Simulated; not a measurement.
# F3H3MoO3: a spread of methods and bases

Aim: run F3H3MoO3 under a spread of inputs, and see what each costs and gives.

Computed with an electronic-structure code, Gaussian basis. Level: the settings change from run to run.

### Step 1. The geometry

The geometry comes from an earlier relaxation with PBE0-D4 in a triple-zeta def2 set; it is a stationary point, not always the lowest conformer. Mo takes a core potential in def2 sets; no spin-orbit term is included.

SMILES `[OH][Mo]([OH])([OH])([F])([F])[F]`, 10 atoms, charge 0, spin multiplicity 1.

Atoms are counted from 1 here; the program's logs count them from 0.

Bond lengths: O1–Mo2 1.844 Å, O1–H8 0.964 Å, Mo2–O3 1.844 Å, Mo2–O4 1.846 Å, Mo2–F5 1.838 Å, Mo2–F6 1.914 Å, Mo2–F7 1.868 Å, O3–H9 0.964 Å, O4–H10 0.962 Å. Angles: Mo2–O1–H8 120.9°, O1–Mo2–O3 158.6°, O1–Mo2–O4 100.7°, O1–Mo2–F5 90.2°, O1–Mo2–F6 79.5°, O1–Mo2–F7 91.4°, O3–Mo2–O4 100.7°, O3–Mo2–F5 90.2°, O3–Mo2–F6 79.4°, O3–Mo2–F7 91.4°, O4–Mo2–F5 88.2°, O4–Mo2–F6 170.9°, O4–Mo2–F7 83.2°, F5–Mo2–F6 100.9°, F5–Mo2–F7 171.5°, F6–Mo2–F7 87.6°, Mo2–O3–H9 120.9°, Mo2–O4–H10 124.7°.

### Step 2. RPA/x2c-TZVPPall

Options: atoms shaken by 0.03 Å.

Contents of in.yaml:

```yaml
crystal:
  periodic: [false, false, false]
  atoms:
    - {symbol: O, position_ang: [-1.744845, -0.607915, 0.430792]}
    - {symbol: Mo, position_ang: [-0.071292, 0.019588, -0.097366]}
    - {symbol: O, position_ang: [1.394629, 1.145358, -0.125723]}
    - {symbol: O, position_ang: [0.327016, -1.081734, -1.587279]}
    - {symbol: F, position_ang: [-0.907046, 1.203745, -1.275738]}
    - {symbol: F, position_ang: [-0.275997, 0.946972, 1.521115]}
    - {symbol: F, position_ang: [0.869106, -1.282717, 0.828399]}
    - {symbol: H, position_ang: [-2.064839, -0.386541, 1.243098]}
    - {symbol: H, position_ang: [1.608960, 1.736113, 0.529154]}
    - {symbol: H, position_ang: [0.822807, -1.845205, -1.547033]}
basis:
  gaussian: {orbitals: x2c-TZVPPall}
hamiltonian: {xc: {name: HF}}
correlation: {method: rpa}
```

Launch:

```console
$ dft run in.yaml --threads 8 --pin off --events-out ev --progress --plain --max-ram 20889MiB
```

The log of the run:

```text
Functional definition: HF
  name "HF"
  cite "Fock, Z. Phys. 61, 126 (1930) doi:10.1007/BF01340294"
  parent pbe
  exchange = exact_x
  correlation = 0
2053 factors; integrals over basis functions are off by at most 1.1e-3 eV
mean field evaluation 1: about -124383.8352 eV, gradient 9.9e1 eV
mean field evaluation 2: about -124384.0789 eV, gradient 9.9e1 eV
mean field evaluation 4: about -124399.2743 eV, gradient 1.2e1 eV
mean field evaluation 8: about -124399.5489 eV, gradient 1.1e0 eV
mean field evaluation 16: about -124399.5553 eV, gradient 2.4e-6 eV
mean field -124399.55533192 eV, -4571.5993374008 hartree, gradient 2.5e-6 eV, S^2 0.000000; 0 other end points of the search recorded, 0 dependent functions left out
20 core orbitals not correlated: weight in the atoms' cores, before any rotation towards them, 1.000 or more for the frozen orbitals, at most 0.000 for the correlated occupied ones
reference -124399.55533192 eV, -4571.5993374008 hartree; 28, 28 occupied and 259, 259 virtual orbitals, 2053 factors
Total energy: -124461.38376049 eV, -4573.8714902420 hartree
Relativity: scalar
```

Wall time 23 s (8 threads of AMD EPYC, shared host); peak memory 1.1 GiB.

### Step 3. r2SCANh/def2-SVP

Options: a grid of angular degree 47, finite nuclei, D3(BJ) dispersion.

Contents of in.yaml:

```yaml
crystal:
  periodic: [false, false, false]
  atoms:
    - {symbol: O, position_ang: [-1.677907, -0.611696, 0.416714]}
    - {symbol: Mo, position_ang: [-0.044241, 0.050370, -0.123508]}
    - {symbol: O, position_ang: [1.454390, 1.124269, -0.133031]}
    - {symbol: O, position_ang: [0.311301, -1.047344, -1.563819]}
    - {symbol: F, position_ang: [-0.886134, 1.202355, -1.282643]}
    - {symbol: F, position_ang: [-0.266938, 0.978405, 1.536060]}
    - {symbol: F, position_ang: [0.859055, -1.277537, 0.829755]}
    - {symbol: H, position_ang: [-2.080729, -0.321362, 1.242739]}
    - {symbol: H, position_ang: [1.629989, 1.735151, 0.591448]}
    - {symbol: H, position_ang: [0.784314, -1.883911, -1.510815]}
basis:
  gaussian: {orbitals: def2-SVP, final_grid: {core_spheres: 20, valence_spheres: 16, degree: 47}, nuclear_model: gaussian}
hamiltonian: {xc: {name: r2SCANh}, dispersion: d3bj}
output: {forces: true}
```

Same command.

The log of the run, shortened:

```text
Warning: the engine holds no damping parameters fitted to this dispersion correction and functional, so the run takes those fitted to r2scanh beside the three-body term, which d3bj leaves out (hamiltonian.dispersion, under Limitations)
Functional definition: r2SCANh
  name "r2SCANh"
  cite "Bursch, Neugebauer, Ehlert & Grimme, J. Chem. Phys. 156, 134105 (2022) doi:10.1063/5.0086040"
  cite "Furness, Kaplan, Ning, Perdew & Sun, J. Phys. Chem. Lett. 11, 8208 (2020) doi:10.1021/acs.jpclett.0c02405"
  cite "Furness, Kaplan, Ning, Perdew & Sun, J. Phys. Chem. Lett. 11, 9248 (2020) doi:10.1021/acs.jpclett.0c03077"
  parent r2scan
[...]
1248 factors; integrals over basis functions are off by at most 1.0e-3 eV
[...]
mean field -16183.83954001 eV, -594.7451332951 hartree, gradient 4.5e-5 eV, S^2 0.000000; 0 other end points of the search recorded, 0 dependent functions left out
[...]
reference -16183.83956670 eV, -594.7451342759 hartree; 34, 34 occupied and 96, 96 virtual orbitals, 1248 factors
Total energy: -16183.90436341 eV, -594.7475155110 hartree
Atom 0 at    -1.677907    -0.611696     0.416714 Å, force    -0.035461    -0.129965    -0.126570 eV/Å
Atom 1 at    -0.044241     0.050370    -0.123508 Å, force    -0.008478     0.038614     0.052595 eV/Å
Atom 2 at     1.454390     1.124269    -0.133031 Å, force     0.091875    -0.060583    -0.151068 eV/Å
Atom 3 at     0.311301    -1.047344    -1.563819 Å, force    -0.061489     0.097589    -0.042410 eV/Å
Atom 4 at    -0.886134     1.202355    -1.282643 Å, force    -0.067857     0.110432    -0.037873 eV/Å
Atom 5 at    -0.266938     0.978405     1.536060 Å, force     0.008425    -0.042981    -0.074240 eV/Å
Atom 6 at     0.859055    -1.277537     0.829755 Å, force     0.014776    -0.014476     0.039654 eV/Å
Atom 7 at    -2.080729    -0.321362     1.242739 Å, force    -0.114191     0.059787     0.199021 eV/Å
Atom 8 at     1.629989     1.735151     0.591448 Å, force     0.058682     0.155413     0.168466 eV/Å
Atom 9 at     0.784314    -1.883911    -1.510815 Å, force     0.113717    -0.213831    -0.027575 eV/Å
Dipole moment:     0.092506    -0.123276     0.138619 e Å
```

It took 6.5 s on 8 threads of AMD EPYC, shared host; peak memory 0.42 GiB.

Largest force 0.244 eV/Å, dipole 1.00 D.

### Step 4. B2PLYP/def2-SVPD

Edit in.yaml of step 3 so:

```diff
@@ -14,4 +14,4 @@
 basis:
-  gaussian: {orbitals: def2-SVP, final_grid: {core_spheres: 20, valence_spheres: 16, degree: 47}, nuclear_model: gaussian}
-hamiltonian: {xc: {name: r2SCANh}, dispersion: d3bj}
+  gaussian: {orbitals: def2-SVPD}
+hamiltonian: {xc: {name: B2PLYP}}
 output: {forces: true}
```

The command is unchanged.

The log of the run, shortened:

```text
Functional definition: B2PLYP
  name "B2PLYP"
  cite "Grimme, J. Chem. Phys. 124, 034108 (2006) doi:10.1063/1.2148954"
  cite "Becke, Phys. Rev. A 38, 3098 (1988) doi:10.1103/PhysRevA.38.3098"
  cite "Lee, Yang & Parr, Phys. Rev. B 37, 785 (1988) doi:10.1103/PhysRevB.37.785"
[...]
1890 factors; integrals over basis functions are off by at most 1.0e-3 eV
[...]
mean field -16161.88441365 eV, -593.9382972831 hartree, gradient 6.8e-6 eV, S^2 0.000000; 2 other end points of the search recorded, 0 dependent functions left out
6 core orbitals not correlated: weight in the atoms' cores, before any rotation towards them, 1.000 or more for the frozen orbitals, at most 0.000 for the correlated occupied ones
reference -16161.88461627 eV, -593.9383047289 hartree; 28, 28 occupied and 162, 162 virtual orbitals, 1890 factors
second order -57.39846327 eV of doubles, -0.00000000 eV of singles
[...]
Atom 0 at    -1.677907    -0.611696     0.416714 Å, force    -0.546958    -0.381183    -0.012997 eV/Å
Atom 1 at    -0.044241     0.050370    -0.123508 Å, force    -0.009183     0.023352     0.000624 eV/Å
Atom 2 at     1.454390     1.124269    -0.133031 Å, force     0.582840     0.243784    -0.213389 eV/Å
Atom 3 at     0.311301    -1.047344    -1.563819 Å, force     0.025761    -0.231033    -0.582846 eV/Å
Atom 4 at    -0.886134     1.202355    -1.282643 Å, force    -0.381208     0.524154    -0.516703 eV/Å
Atom 5 at    -0.266938     0.978405     1.536060 Å, force    -0.086872     0.325167     0.544461 eV/Å
Atom 6 at     0.859055    -1.277537     0.829755 Å, force     0.356215    -0.528899     0.360559 eV/Å
Atom 7 at    -2.080729    -0.321362     1.242739 Å, force    -0.171067     0.070452     0.250056 eV/Å
Atom 8 at     1.629989     1.735151     0.591448 Å, force     0.091384     0.215722     0.203764 eV/Å
Atom 9 at     0.784314    -1.883911    -1.510815 Å, force     0.139087    -0.261516    -0.033528 eV/Å
Dipole moment:     0.085365    -0.127713     0.083884 e Å
```

Wall time 30 s (8 threads of AMD EPYC, shared host); peak memory 0.81 GiB.

Largest force 0.829 eV/Å, dipole 0.84 D.

### Step 5. RPBE/def2-TZVP

Options: atoms shaken by 0.03 Å.

Contents of in.yaml:

```yaml
crystal:
  periodic: [false, false, false]
  atoms:
    - {symbol: O, position_ang: [-1.633645, -0.639632, 0.432376]}
    - {symbol: Mo, position_ang: [0.004778, 0.035558, -0.097127]}
    - {symbol: O, position_ang: [1.438765, 1.111073, -0.129993]}
    - {symbol: O, position_ang: [0.324143, -1.067277, -1.545092]}
    - {symbol: F, position_ang: [-0.912203, 1.179348, -1.320951]}
    - {symbol: F, position_ang: [-0.241451, 0.977703, 1.484728]}
    - {symbol: F, position_ang: [0.800359, -1.295668, 0.855841]}
    - {symbol: H, position_ang: [-2.047038, -0.300960, 1.218255]}
    - {symbol: H, position_ang: [1.640429, 1.765487, 0.622626]}
    - {symbol: H, position_ang: [0.751273, -1.885187, -1.490487]}
basis:
  gaussian: {orbitals: def2-TZVP}
hamiltonian: {xc: {name: RPBE}}
```

The command is unchanged.

The log of the run:

```text
Functional definition: RPBE
  name "RPBE"
  cite "Hammer, Hansen & Nørskov, Phys. Rev. B 59, 7413 (1999) doi:10.1103/PhysRevB.59.7413"
  cite "Perdew, Burke & Ernzerhof, Phys. Rev. Lett. 77, 3865 (1996) doi:10.1103/PhysRevLett.77.3865"
  parameter kappa = 0.804
  parameter beta = 0.06672455060314922
  exchange = rpbe_x(kappa = kappa, mu = beta*pi^2/3)
  correlation = pbe_c(beta = beta)
1361 factors; their error is unknown
mean field evaluation 1: about -16183.0200 eV, gradient 1.3e2 eV
mean field evaluation 2: about -15837.5228 eV, gradient 4.1e2 eV
mean field evaluation 4: about -16193.2182 eV, gradient 9.5e1 eV
mean field evaluation 8: about -16208.8073 eV, gradient 1.5e0 eV
mean field evaluation 16: about -16208.7975 eV, gradient 1.1e-1 eV
mean field -16208.79749966 eV, -595.6623213950 hartree, gradient 2.8e-5 eV, S^2 0.000000; 0 other end points of the search recorded, 0 dependent functions left out
reference -16208.79757924 eV, -595.6623243195 hartree; 34, 34 occupied and 210, 210 virtual orbitals, 1361 factors
Total energy: -16208.79757924 eV, -595.6623243195 hartree
```

It took 4.4 s on 8 threads of AMD EPYC, shared host; peak memory 0.35 GiB.

### Step 6. wB97X/def2-mTZVPP

Set apart from the defaults: unrestricted orbitals.

Contents of in.yaml:

```yaml
crystal:
  periodic: [false, false, false]
  atoms:
    - {symbol: O, position_ang: [-1.677907, -0.611696, 0.416714]}
    - {symbol: Mo, position_ang: [-0.044241, 0.050370, -0.123508]}
    - {symbol: O, position_ang: [1.454390, 1.124269, -0.133031]}
    - {symbol: O, position_ang: [0.311301, -1.047344, -1.563819]}
    - {symbol: F, position_ang: [-0.886134, 1.202355, -1.282643]}
    - {symbol: F, position_ang: [-0.266938, 0.978405, 1.536060]}
    - {symbol: F, position_ang: [0.859055, -1.277537, 0.829755]}
    - {symbol: H, position_ang: [-2.080729, -0.321362, 1.242739]}
    - {symbol: H, position_ang: [1.629989, 1.735151, 0.591448]}
    - {symbol: H, position_ang: [0.784314, -1.883911, -1.510815]}
basis:
  gaussian: {orbitals: def2-mTZVPP}
magnetization: {spin_polarized: true, initial_magnetization: 0}
hamiltonian: {xc: {name: wB97X}}
```

Same command.

The log of the run, shortened:

```text
Functional definition: wB97X
  name "wB97X"
  cite "Chai & Head-Gordon, J. Chem. Phys. 128, 084106 (2008) doi:10.1063/1.2834918"
  cite "Becke, J. Chem. Phys. 107, 8554 (1997) doi:10.1063/1.475007"
[...]
  # The coefficients of nought are those of the uniform gas.
[...]
      + exact_x_lr(omega)
[...]
      + integral(e_c_pw_opposite_spin*poly(b97_u_opposite, 1, cos1, cos2, cos3, cos4))
1423 factors; their error is unknown
458 factors; integrals over basis functions are off by at most 1.0e-5 eV
[...]
mean field -16203.16276768 eV, -595.4552488140 hartree, gradient 3.8e-5 eV, S^2 0.000000; 0 other end points of the search recorded, 0 dependent functions left out
reference -16203.16271172 eV, -595.4552467576 hartree; 34, 34 occupied and 158, 158 virtual orbitals, 1423 factors
Total energy: -16203.16271172 eV, -595.4552467576 hartree
```

Wall time 18 s (8 threads of AMD EPYC, shared host); peak memory 1.1 GiB.

⟨S²⟩ 0.000.

### Step 7. RPBE/def2-TZVPD

Set apart from the defaults: atoms shaken by 0.15 Å.

Contents of in.yaml:

```yaml
crystal:
  periodic: [false, false, false]
  atoms:
    - {symbol: O, position_ang: [-1.811565, -0.392180, 0.424333]}
    - {symbol: Mo, position_ang: [-0.262963, 0.140014, -0.028281]}
    - {symbol: O, position_ang: [1.723953, 1.054440, -0.170447]}
    - {symbol: O, position_ang: [0.062030, -1.062566, -1.401079]}
    - {symbol: F, position_ang: [-0.685018, 1.279982, -1.160215]}
    - {symbol: F, position_ang: [-0.211015, 0.748697, 1.350244]}
    - {symbol: F, position_ang: [0.818579, -1.245290, 0.740126]}
    - {symbol: H, position_ang: [-2.102667, -0.067816, 1.051243]}
    - {symbol: H, position_ang: [1.558736, 1.601007, 0.489419]}
    - {symbol: H, position_ang: [0.926638, -2.155112, -1.496918]}
basis:
  gaussian: {orbitals: def2-TZVPD}
hamiltonian: {xc: {name: RPBE}}
output: {forces: true}
```

Launched as before.

The log of the run, shortened:

```text
Functional definition: RPBE
  name "RPBE"
  cite "Hammer, Hansen & Nørskov, Phys. Rev. B 59, 7413 (1999) doi:10.1103/PhysRevB.59.7413"
  cite "Perdew, Burke & Ernzerhof, Phys. Rev. Lett. 77, 3865 (1996) doi:10.1103/PhysRevLett.77.3865"
[...]
1604 factors; their error is unknown
[...]
mean field -16199.13750457 eV, -595.3073231233 hartree, gradient 2.0e-5 eV, S^2 0.000000; 0 other end points of the search recorded, 0 dependent functions left out
[...]
reference -16199.13757309 eV, -595.3073256412 hartree; 34, 34 occupied and 273, 273 virtual orbitals, 1604 factors
Total energy: -16199.13757309 eV, -595.3073256412 hartree
Atom 0 at    -1.811565    -0.392180     0.424333 Å, force     0.317408   -11.268967   -15.555738 eV/Å
Atom 1 at    -0.262963     0.140014    -0.028281 Å, force    11.829184   -14.068042   -20.199329 eV/Å
Atom 2 at     1.723953     1.054440    -0.170447 Å, force    -1.007680    -4.467780    -4.893155 eV/Å
Atom 3 at     0.062030    -1.062566    -1.401079 Å, force     3.255677    -4.959830    -2.457310 eV/Å
Atom 4 at    -0.685018     1.279982    -1.160215 Å, force    -2.922921     6.879487    -6.259212 eV/Å
Atom 5 at    -0.211015     0.748697     1.350244 Å, force     1.366508    10.837304    23.639697 eV/Å
Atom 6 at     0.818579    -1.245290     0.740126 Å, force     0.297783    -0.839352     1.645895 eV/Å
Atom 7 at    -2.102667    -0.067816     1.051243 Å, force    -9.371610     8.598964    18.122663 eV/Å
Atom 8 at     1.558736     1.601007     0.489419 Å, force    -0.194602     4.737433     5.220039 eV/Å
Atom 9 at     0.926638    -2.155112    -1.496918 Å, force    -3.569746     4.550783     0.736450 eV/Å
Dipole moment:    -0.823386    -0.004433     0.329657 e Å
```

Run time: 7.5 s. Hardware: 8 threads of AMD EPYC, shared host; peak memory 0.54 GiB.

Largest force 27.310 eV/Å, dipole 4.26 D.

### Step 8. wB97X/def2-SVPD

Options: multiplicity 3, coordinates scaled by 1.05.

Contents of in.yaml:

```yaml
crystal:
  periodic: [false, false, false]
  atoms:
    - {symbol: O, position_ang: [-1.761802, -0.642281, 0.437550]}
    - {symbol: Mo, position_ang: [-0.046453, 0.052889, -0.129684]}
    - {symbol: O, position_ang: [1.527110, 1.180482, -0.139683]}
    - {symbol: O, position_ang: [0.326866, -1.099711, -1.642010]}
    - {symbol: F, position_ang: [-0.930441, 1.262473, -1.346776]}
    - {symbol: F, position_ang: [-0.280285, 1.027325, 1.612863]}
    - {symbol: F, position_ang: [0.902008, -1.341413, 0.871243]}
    - {symbol: H, position_ang: [-2.184765, -0.337430, 1.304876]}
    - {symbol: H, position_ang: [1.711488, 1.821908, 0.621020]}
    - {symbol: H, position_ang: [0.823530, -1.978106, -1.586356]}
basis:
  gaussian: {orbitals: def2-SVPD}
magnetization: {spin_polarized: true, initial_magnetization: 2}
hamiltonian: {xc: {name: wB97X}}
```

The command is unchanged.

The log of the run, shortened:

```text
Functional definition: wB97X
  name "wB97X"
  cite "Chai & Head-Gordon, J. Chem. Phys. 128, 084106 (2008) doi:10.1063/1.2834918"
  cite "Becke, J. Chem. Phys. 107, 8554 (1997) doi:10.1063/1.475007"
[...]
  # The coefficients of nought are those of the uniform gas.
[...]
      + exact_x_lr(omega)
[...]
      + integral(e_c_pw_opposite_spin*poly(b97_u_opposite, 1, cos1, cos2, cos3, cos4))
1623 factors; their error is unknown
576 factors; integrals over basis functions are off by at most 1.5e-5 eV
[...]
mean field -16183.57679539 eV, -594.7354776082 hartree, gradient 5.1e-6 eV, S^2 2.045252; 6 other end points of the search recorded, 0 dependent functions left out
reference -16183.57674186 eV, -594.7354756412 hartree; 35, 33 occupied and 161, 163 virtual orbitals, 1623 factors
Total energy: -16183.57674186 eV, -594.7354756412 hartree
```

Run time: 1.9 min. Hardware: 8 threads of AMD EPYC, shared host; peak memory 1.7 GiB.

⟨S²⟩ 2.045.

### Step 9. All runs side by side

| level | charge | multiplicity | geometry | functions | energy (eV) | time |
| --- | --- | --- | --- | --- | --- | --- |
| RPA/x2c-TZVPPall | 0 | 1 | shaken | 307 | -124461.384 | 23 s |
| r2SCANh/def2-SVP | 0 | 1 | relaxed | 130 | -16183.904 | 6.5 s |
| B2PLYP/def2-SVPD | 0 | 1 | relaxed | 196 | -16177.382 | 30 s |
| RPBE/def2-TZVP | 0 | 1 | shaken | 244 | -16208.798 | 4.4 s |
| wB97X/def2-mTZVPP | 0 | 1 | relaxed | 192 | -16203.163 | 18 s |
| RPBE/def2-TZVPD | 0 | 1 | shaken | 307 | -16199.138 | 7.5 s |
| wB97X/def2-SVPD | 0 | 3 | scaled | 196 | -16183.577 | 1.9 min |

### Step 10. Summary of results

| quantity | value |
| --- | --- |
| runs | 7 |
| quickest | RPBE/def2-TZVP, 4.4 s |
| slowest | wB97X/def2-SVPD, 1.9 min |
| spread of total energies, same state and geometry | 25.8 eV |
| dipole, same state and geometry | 0.84 to 1.00 D |

In words: wB97X/def2-SVPD took 26 times as long as RPBE/def2-TZVP. The jobs differ in tasks and options as well as level. At the PBE0-D4/def2-TZVP geometry and in the same state, runs without warnings or point charges leave forces up to 0.83 eV/Å (B2PLYP/def2-SVPD), against 27.3 eV/Å where the atoms were moved.
